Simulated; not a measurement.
# Pd: energies, forces and stress near the listed structure, part 2 of 2

How do energy, forces, pressure and gap of Pd change under random distortions, further strains and shifts, swapped elements, distortions that keep the symmetry? Each case is one self-consistent run.

DFT PBE, scalar-relativistic, plane waves, PAW.

**7. A change within the space group**

Against the listed cell: strain xx, yy, zz, yz, xz, xy = -2.2, -2.2, -2.2, +0.0, +0.0, +0.0 %.

File input.yaml:

```yaml
crystal:
  lattice:
    - [-1.5378637689, 1.5378637689, 1.5378637689]
    - [1.5378637689, -1.5378637689, 1.5378637689]
    - [1.5378637689, 1.5378637689, -1.5378637689]
  atoms:
    - { symbol: Pd, position: [0.0, 0.0, 0.0] }
basis:
  ecutwfc: 420
kpoints:
  mp_grid: { grid: [18, 18, 18] }
hamiltonian:
  xc: pbe
scf:
  occupations: { method: gaussian, width: 0.1 }
output:
  forces: true
  stress: true
  eigenvalues: true
```

Launch:

```bash
> dft run input.yaml --threads 1 --pin off --max-ram 1331MiB --backend cpu --events-out ev --progress --plain --runs-dir out
```

The program printed, cut to the lines that bear on the results:

```text
Warning: RAYON_NUM_THREADS=1 ignored (pool sized by the plan → 1); use --threads N
[...]
Pseudopotentials: kind: paw
Pseudopotential: Pd, paw, valence charge 18, recommended cutoff 420 eV (normal), Pd.paw
Functional definition: PBE
[...]
Crystal: 1 atoms, lattice volume = 14.548 Å³
Basis set: ecut = 420 eV, 321 PW (Γ), exchange–correlation on 36×36×36 points (8 copies of the dense FFT grid, shifted against one another)
Bands: 13, of which v1, the nominal top of the filled ones, is band 9 counted from 1 (8 counted from 0)
Symmetry: 48 space group operations
Space group: Im-3m (ITA 229), of the structure as read, at distance tolerance 2.4e-5 Å
k-points: 195 of 5832
[...]
SCF iter   1: F=—  HF=-6972.780463 eV  |F-HF|=—  |Δ(HF+E_count)|=         —  Δρ=5.57e-3  dr2=2.09e-3  ethr=1.77e-3  ⟨swp⟩=5.0  Hψ=14593  notcnv=0
[...]
SCF iter   6: F=-6972.780158 eV  HF=-6972.780158 eV  |F-HF|=2.27e-11  |Δ(HF+E_count)|=   2.51e-8  Δρ=1.08e-6  dr2=5.60e-11  ethr=7.28e-11  ⟨swp⟩=1.7  Hψ=7979  notcnv=0
[...]
SCF converged after 6 iterations
Free energy (F): -6972.780158 eV
[...]
E sigma→0 (E₀):  -6972.777228 eV
Entropy (-TS):   -0.005860 eV (-5.860 meV/atom)
Fermi energy:    20.190488 eV
[...]
--- Forces (eV/Å), atoms counted from 1 ---
  atom   1  Pd     0.00000000     0.00000000     0.00000000
[...]
--- Stress (GPa, compression-positive) ---
       11.509422      -0.000000      -0.000000
        0.000000      11.509422      -0.000000
       -0.000000      -0.000000      11.509422
  P = ⅓ Tr σ = 11.5094 GPa (115.094 kbar)
--- Band table (eV; the first three rows and the last of 195) ---
  k-point 0: bands = ["-63.9450", "-29.4314", "-29.4314", "-29.4314", "12.9385", "17.1550", "17.1550", "17.1550", "19.1939", "19.1939", "39.3863", "39.3863", "39.3863"]
[...]
```

Wall time 4.2 s (1 thread of an x86-64 CPU, shared host); peak memory 0.32 GiB.

**8. A change within a subgroup**

The change: strain xx, yy, zz, yz, xz, xy = +2.4, +2.4, +2.4, -1.0, -1.0, -1.0 %.

File input.yaml:

```yaml
crystal:
  lattice:
    - [-1.6417600974, 1.6103144774, 1.6103144774]
    - [1.6103144774, -1.6417600974, 1.6103144774]
    - [1.6103144774, 1.6103144774, -1.6417600974]
  atoms:
    - { symbol: Pd, position: [0.0, 0.0, 0.0] }
basis:
  ecutwfc: 420
kpoints:
  mp_grid: { grid: [18, 18, 18] }
hamiltonian:
  xc: pbe
scf:
  occupations: { method: gaussian, width: 0.1 }
output:
  forces: true
  stress: true
  eigenvalues: true
```

Launch:

```bash
> dft run input.yaml --threads 1 --pin off --max-ram 1331MiB --backend cpu --events-out ev --progress --plain --runs-dir out
```

The program printed, cut to the lines that bear on the results:

```text
Warning: RAYON_NUM_THREADS=1 ignored (pool sized by the plan → 1); use --threads N
[...]
[... 3 set-up lines as earlier in the session ...]
[...]
Crystal: 1 atoms, lattice volume = 16.698 Å³
Basis set: ecut = 420 eV, 321 PW (Γ), exchange–correlation on 40×40×40 points (8 copies of the dense FFT grid, shifted against one another)
Bands: 13, of which v1, the nominal top of the filled ones, is band 9 counted from 1 (8 counted from 0)
Symmetry: 12 space group operations
Space group: R-3m (ITA 166), of the structure as read, at distance tolerance 2.6e-5 Å
k-points: 580 of 5832
[...]
SCF iter   1: F=—  HF=-6972.761517 eV  |F-HF|=—  |Δ(HF+E_count)|=         —  Δρ=2.83e-3  dr2=8.28e-4  ethr=1.77e-3  ⟨swp⟩=5.0  Hψ=43446  notcnv=0
[...]
SCF iter   6: F=-6972.761591 eV  HF=-6972.761591 eV  |F-HF|=1.02e-10  |Δ(HF+E_count)|=  6.34e-10  Δρ=2.36e-6  dr2=2.93e-10  ethr=3.11e-11  ⟨swp⟩=2.0  Hψ=24987  notcnv=0
[...]
SCF converged after 6 iterations
Free energy (F): -6972.761591 eV
[...]
E sigma→0 (E₀):  -6972.757995 eV
Entropy (-TS):   -0.007193 eV (-7.193 meV/atom)
Fermi energy:    16.714394 eV
[...]
--- Forces (eV/Å), atoms counted from 1 ---
  atom   1  Pd     0.00000000     0.00000000     0.00000000
[...]
--- Stress (GPa, compression-positive) ---
      -10.205088       1.413450       1.413450
        1.413450     -10.205088       1.413450
        1.413450       1.413450     -10.205088
  P = ⅓ Tr σ = -10.2051 GPa (-102.051 kbar)
--- Band table (eV; the first three rows and the last of 580) ---
  k-point 0: bands = ["-67.0136", "-32.5985", "-32.5852", "-32.5852", "10.4854", "14.0686", "14.3742", "14.3742", "15.9431", "15.9431", "35.2684", "35.7712", "35.7712"]
[...]
```

It took 14 s on 1 thread of an x86-64 CPU, shared host; peak memory 0.41 GiB.

**9. Substitution of an element, cell strained: Pd → Pt, first probe**

Against the listed cell: Pt takes all sites of Pd, and lengths are scaled by 0.987 as a first guess of the size; strain xx, yy, zz, yz, xz, xy = -3.1, -3.1, -3.1, +0.0, +0.0, +0.0 %.

File input.yaml:

```yaml
crystal:
  lattice:
    - [-1.5035006062, 1.5035006062, 1.5035006062]
    - [1.5035006062, -1.5035006062, 1.5035006062]
    - [1.5035006062, 1.5035006062, -1.5035006062]
  atoms:
    - { symbol: Pt, position: [0.0, 0.0, 0.0] }
basis:
  ecutwfc: 420
kpoints:
  mp_grid: { grid: [8, 8, 8] }
hamiltonian:
  xc: pbe
scf:
  occupations: { method: gaussian, width: 0.1 }
output:
  forces: true
  stress: true
  eigenvalues: true
```

Launch:

```bash
> dft run input.yaml --threads 1 --pin off --max-ram 1331MiB --backend cpu --events-out ev --progress --plain --runs-dir out
```

The program printed, cut to the lines that bear on the results:

```text
[...]
SCF converged after 6 iterations
Free energy (F): -12522.512752 eV
[...]
E sigma→0 (E₀):  -12522.505514 eV
Entropy (-TS):   -0.014475 eV (-14.475 meV/atom)
Fermi energy:    26.583874 eV
[...]
--- Forces (eV/Å), atoms counted from 1 ---
  atom   1  Pt     0.00000000    -0.00000000     0.00000000
[...]
--- Stress (GPa, compression-positive) ---
       55.974400       0.000000       0.000000
        0.000000      55.974400      -0.000000
       -0.000000       0.000000      55.974400
  P = ⅓ Tr σ = 55.9744 GPa (559.744 kbar)
--- Band table (eV; the first three rows and the last of 29) ---
  k-point 0: bands = ["-72.0410", "-25.9619", "-25.9619", "-25.9619", "15.3810", "22.1321", "22.1321", "22.1321", "25.2241", "25.2241", "43.4594", "43.4594", "43.4594"]
[...]
```

Run time: 1.4 s. Hardware: 1 thread of an x86-64 CPU, shared host; peak memory 0.27 GiB.

**10. Substitution of an element, cell strained: Pd → Pt**

Changes to input.yaml since step 9:

```diff
@@ -10,3 +10,3 @@
 kpoints:
-  mp_grid: { grid: [8, 8, 8] }
+  mp_grid: { grid: [20, 20, 20] }
 hamiltonian:
```

Launch:

```bash
> dft run input.yaml --threads 1 --pin off --max-ram 1331MiB --backend cpu --events-out ev --progress --plain --runs-dir out
```

The program printed, cut to the lines that bear on the results:

```text
Warning: RAYON_NUM_THREADS=1 ignored (pool sized by the plan → 1); use --threads N
[...]
[... 1 set-up line as earlier in the session ...]
Pseudopotential: Pt, paw, valence charge 18, recommended cutoff 420 eV (normal), Pt.paw
[... 1 set-up line as earlier in the session ...]
[...]
Crystal: 1 atoms, lattice volume = 13.595 Å³
Basis set: ecut = 420 eV, 249 PW (Γ), exchange–correlation on 36×36×36 points (8 copies of the dense FFT grid, shifted against one another)
Bands: 13, of which v1, the nominal top of the filled ones, is band 9 counted from 1 (8 counted from 0)
[... 2 set-up lines as earlier in the session ...]
k-points: 256 of 8000
[...]
SCF iter   1: F=—  HF=-12522.602703 eV  |F-HF|=—  |Δ(HF+E_count)|=         —  Δρ=3.74e-3  dr2=5.38e-4  ethr=1.77e-3  ⟨swp⟩=5.0  Hψ=18656  notcnv=0
[...]
SCF iter   6: F=-12522.602854 eV  HF=-12522.602854 eV  |F-HF|=2.20e-10  |Δ(HF+E_count)|=   8.15e-9  Δρ=1.56e-6  dr2=2.86e-10  ethr=1.18e-10  ⟨swp⟩=2.3  Hψ=10643  notcnv=0
[...]
SCF converged after 6 iterations
Free energy (F): -12522.602854 eV
[...]
E sigma→0 (E₀):  -12522.601607 eV
Entropy (-TS):   -0.002492 eV (-2.492 meV/atom)
Fermi energy:    26.476447 eV
[...]
--- Forces (eV/Å), atoms counted from 1 ---
  atom   1  Pt     0.00000000    -0.00000000    -0.00000000
[...]
--- Stress (GPa, compression-positive) ---
       54.372241      -0.000000      -0.000000
        0.000000      54.372241      -0.000000
       -0.000000      -0.000000      54.372241
  P = ⅓ Tr σ = 54.3722 GPa (543.722 kbar)
--- Band table (eV; the first three rows and the last of 256) ---
  k-point 0: bands = ["-72.0479", "-25.9672", "-25.9672", "-25.9672", "15.3811", "22.1287", "22.1287", "22.1287", "25.2231", "25.2231", "43.4608", "43.4608", "43.4608"]
[...]
```

Run time: 5.5 s. Hardware: 1 thread of an x86-64 CPU, shared host; peak memory 0.34 GiB.

**11. All points side by side**

This closing draws on all 2 parts.

```
step                                                case  energy (meV/atom)  pressure (GPa)  largest force (eV/Å)  gap on the mesh (eV)
   2                  a random distortion, cell strained               +0.0            16.9                  0.00                  0.00
   3              random moves and strain, cell strained             -77.3*             5.8                  0.00                  0.00
   4                     a change within the space group              +1.7*            22.7                  0.00                  0.00
   6         one element swapped, cell strained: Pd → Zr                n/a            -8.6                  0.00                  0.00
   7                     a change within the space group             -65.0*            11.5                  0.00                  0.00
   8                          a change within a subgroup             -45.7*           -10.2                  0.00                  0.00
  10  substitution of an element, cell strained: Pd → Pt                n/a            54.4                  0.00                  0.00
```

Energies are counted from step 2, with the smearing taken to zero; a star marks another k mesh, which can shift energies by itself, so starred rows don't rank against the others. Other atoms or functionals have another zero of energy (n/a). A gap of 0.00 means none on the mesh at this level.

With one atom in the cell, moving it shifts the whole crystal, so no force arises from that. The distorted cells of the listed formula and level show no gap on the mesh. Spin-orbit coupling is left out for Pt.
